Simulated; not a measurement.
**C2H4BrSi radical: reading failed and doubtful runs**

Aim: try 3 inputs for C2H4BrSi radical as typed, read how each ends, and find what has to change.

Program: an electronic-structure code, Gaussian basis. Level of theory: the settings change from run to run. These are calculated values, not measurements.

## 1. The molecule

An earlier PBE0-D4 in a triple-zeta def2 set relaxation fixed the geometry.

SMILES `C=C[SiH]Br`, 8 atoms, charge 0, spin multiplicity 2.

Atoms are counted from 1 here; the program's logs count them from 0.

Bond lengths: C1–C2 1.335 Å, C1–H5 1.086 Å, C1–H6 1.086 Å, C2–Si3 1.839 Å, C2–H7 1.090 Å, Si3–Br4 2.222 Å, Si3–H8 1.488 Å. Angles: C2–C1–H5 121.6°, C2–C1–H6 121.8°, H5–C1–H6 116.6°, C1–C2–Si3 125.5°, C1–C2–H7 118.7°, Si3–C2–H7 115.7°, C2–Si3–Br4 111.5°, C2–Si3–H8 112.3°, Br4–Si3–H8 108.9°.

## 2. Try 1

File in.yaml:

```yaml
crystal:
  periodic: [false, false, false]
  atoms:
    - {symbol: C, position_ang: [-0.125228, 1.320659, -0.144053]}
    - {symbol: C, position_ang: [0.423065, 0.276767, 0.481360]}
    - {symbol: Si, position_ang: [0.434815, -1.453723, -0.140569]}
    - {symbol: Br, position_ang: [-1.039307, -1.740299, -1.778355]}
    - {symbol: H, position_ang: [-0.673674, 1.203902, -1.073652]}
    - {symbol: H, position_ang: [-0.055482, 2.327600, 0.255854]}
    - {symbol: H, position_ang: [0.970867, 0.450385, 1.407595]}
    - {symbol: H, position_ang: [0.157243, -2.442492, 0.936020]}
basis:
  gaussian: {orbitals: cc-pVTZ, final_grid: {core_spheres: 1, valence_spheres: 1, degree: 5}}
magnetization: {spin_polarized: true, initial_magnetization: 1}
hamiltonian: {xc: {name: wB97M-V}}
output: {forces: true}
```

On the command line:

```sh
$ dft run in.yaml --threads 4 --pin off --events-out ev --progress --plain --max-ram 10444MiB
```

The program printed, cut to the lines that bear on the results:

```text
Functional definition: wB97M-V
  name "wB97M-V"
  cite "Mardirossian & Head-Gordon, J. Chem. Phys. 144, 214110 (2016) doi:10.1063/1.4952647"
  cite "Becke, J. Chem. Phys. 107, 8554 (1997) doi:10.1063/1.475007"
  cite "Vydrov & Van Voorhis, J. Chem. Phys. 133, 244103 (2010) doi:10.1063/1.3521275"
  # Of w^i u^j: cxij and so on, Table III.
[...]
  gx(w, u) = 1 - cx + cx01*u + cx10*w
  gss(w, u) = css00 + css04*u^4 + css10*w + css20*w^2 + css43*w^4*u^3
  gos(w, u) = cos00 + cos10*w + (cos20 + cos21*u)*w^2 + (cos60 + cos61*u)*w^6
[...]
      + integral(e_c_pw_mod_opposite_spin*gos(b97_w_opposite, b97_u_opposite)) + vv10(b, c)
1248 factors; their error is unknown
265 factors; integrals over basis functions are off by at most 1.3e-5 eV
[...]
mean field -80040.23981755 eV, -2941.4245600718 hartree, gradient 6.8e-5 eV, S^2 0.758428; 0 other end points of the search recorded, 0 dependent functions left out
[...]
reference -80040.23999460 eV, -2941.4245665783 hartree; 33, 32 occupied and 160, 161 virtual orbitals, 1248 factors
Total energy: -80040.23999460 eV, -2941.4245665783 hartree
Atom 0 at    -0.125228     1.320659    -0.144053 Å, force     3.400010    -6.646956     4.226684 eV/Å
Atom 1 at     0.423065     0.276767     0.481360 Å, force    -3.249421     5.734641    -5.391892 eV/Å
Atom 2 at     0.434815    -1.453723    -0.140569 Å, force    -0.198462     5.453055     2.722483 eV/Å
Atom 3 at    -1.039307    -1.740299    -1.778355 Å, force    -0.157794    -0.098912     0.416216 eV/Å
Atom 4 at    -0.673674     1.203902    -1.073652 Å, force     2.979343     0.149788     4.110456 eV/Å
Atom 5 at    -0.055482     2.327600     0.255854 Å, force    -0.223666    -4.670577    -1.320333 eV/Å
Atom 6 at     0.970867     0.450385     1.407595 Å, force    -2.763851    -0.552909    -3.917701 eV/Å
Atom 7 at     0.157243    -2.442492     0.936020 Å, force     0.213842     0.631870    -0.845912 eV/Å
Dipole moment:     0.222561     0.251758     0.273510 e Å
```

It took 6.5 s on 4 threads of Intel Xeon 6975P-C, shared host; peak memory 0.84 GiB.

What is wrong: The run converged, but a converged run isn't a right one. The integration grid is far too coarse. Its energy carries the error of the grid. To mend it, drop final_grid and take the default grid.

## 3. Try 2

File in.yaml:

```yaml
crystal:
  periodic: [false, false, false]
  atoms:
    - {symbol: C, position_ang: [-0.125228, 1.320659, -0.144053]}
    - {symbol: C, position_ang: [0.423065, 0.276767, 0.481360]}
    - {symbol: Si, position_ang: [0.434815, -1.453723, -0.140569]}
    - {symbol: Br, position_ang: [-1.039307, -1.740299, -1.778355]}
    - {symbol: Xx, position_ang: [-0.673674, 1.203902, -1.073652]}
    - {symbol: H, position_ang: [-0.055482, 2.327600, 0.255854]}
    - {symbol: H, position_ang: [0.970867, 0.450385, 1.407595]}
    - {symbol: H, position_ang: [0.157243, -2.442492, 0.936020]}
basis:
  gaussian: {orbitals: aug-cc-pVDZ, nuclear_model: gaussian}
magnetization: {spin_polarized: true, initial_magnetization: 1}
hamiltonian: {xc: {name: RPBE}}
output: {forces: true}
```

Launched as before.

The program printed:

```text
Error: YAML parse error: error: line 8 column 16: `Xx` is not an element symbol (H … Og, case-exact)
  --> <input>:8:16
   |
 6 |     - {symbol: Si, position_ang: [0.434815, -1.453723, -0.140569]}
 7 |     - {symbol: Br, position_ang: [-1.039307, -1.740299, -1.778355]}
 8 |     - {symbol: Xx, position_ang: [-0.673674, 1.203902, -1.073652]}
   |                ^ `Xx` is not an element symbol (H … Og, case-exact)
 9 |     - {symbol: H, position_ang: [-0.055482, 2.327600, 0.255854]}
10 |     - {symbol: H, position_ang: [0.970867, 0.450385, 1.407595]}
   |
```

It took 0.05 s on 4 threads of Intel Xeon 6975P-C, shared host.

Diagnosis: The program refused the input. An element symbol is wrong. Cure: correct the symbol.

## 4. Try 3

File in.yaml:

```yaml
crystal:
  periodic: [false, false, false]
  atoms:
    - {symbol: C, position_ang: [-0.126096, 1.288286, -0.270609]}
    - {symbol: C, position_ang: [0.505157, 0.518146, 0.339617]}
    - {symbol: Si, position_ang: [0.423278, -1.629207, -0.142436]}
    - {symbol: Br, position_ang: [-1.024067, -1.741105, -1.459596]}
    - {symbol: H, position_ang: [-0.655274, 1.419480, -1.031168]}
    - {symbol: H, position_ang: [-0.265490, 2.392367, 0.203215]}
    - {symbol: H, position_ang: [0.781287, 0.447067, 1.631280]}
    - {symbol: H, position_ang: [0.266982, -2.384229, 0.951400]}
basis:
  gaussian: {orbitals: def2-TZVPP}
magnetization: {spin_polarized: true, initial_magnetization: 1}
hamiltonian: {xc: {name: HF}}
correlation: {method: mp2, frozen_orbitals: {C: 9}}
output: {forces: true}
```

Launched as before.

The program printed:

```text
Functional definition: HF
  name "HF"
  cite "Fock, Z. Phys. 61, 126 (1930) doi:10.1007/BF01340294"
  parent pbe
  exchange = exact_x
  correlation = 0
Error: "frozen_orbitals" has no count for Si
```

Run time: 0.05 s. Hardware: 4 threads of Intel Xeon 6975P-C, shared host.

Diagnosis: Refused before any calculation. Frozen orbitals are typed for one element alone, and the program wants a count for each. Its coordinates are also moved off the relaxed structure (shortest distance 0.94 Å, against 1.09 Å), and have to be restored too. Fix: leave frozen_orbitals out, or give every element a count that its core really has.

## 5. Summary

```
try             level      ended                                                                                    cause    time
  1   wB97M-V/cc-pVTZ  converged                                                   the integration grid is far too coarse   6.5 s
  2  RPBE/aug-cc-pVDZ    refused                                                               an element symbol is wrong  0.05 s
  3    MP2/def2-TZVPP    refused  frozen orbitals are typed for one element alone, and the program wants a count for each  0.05 s
```

1 converged, 2 refused. A refusal costs next to no computing time. The dangerous case is the input that converges on a wrong geometry, charge, spin, basis or grid: often only a look at the input shows it.
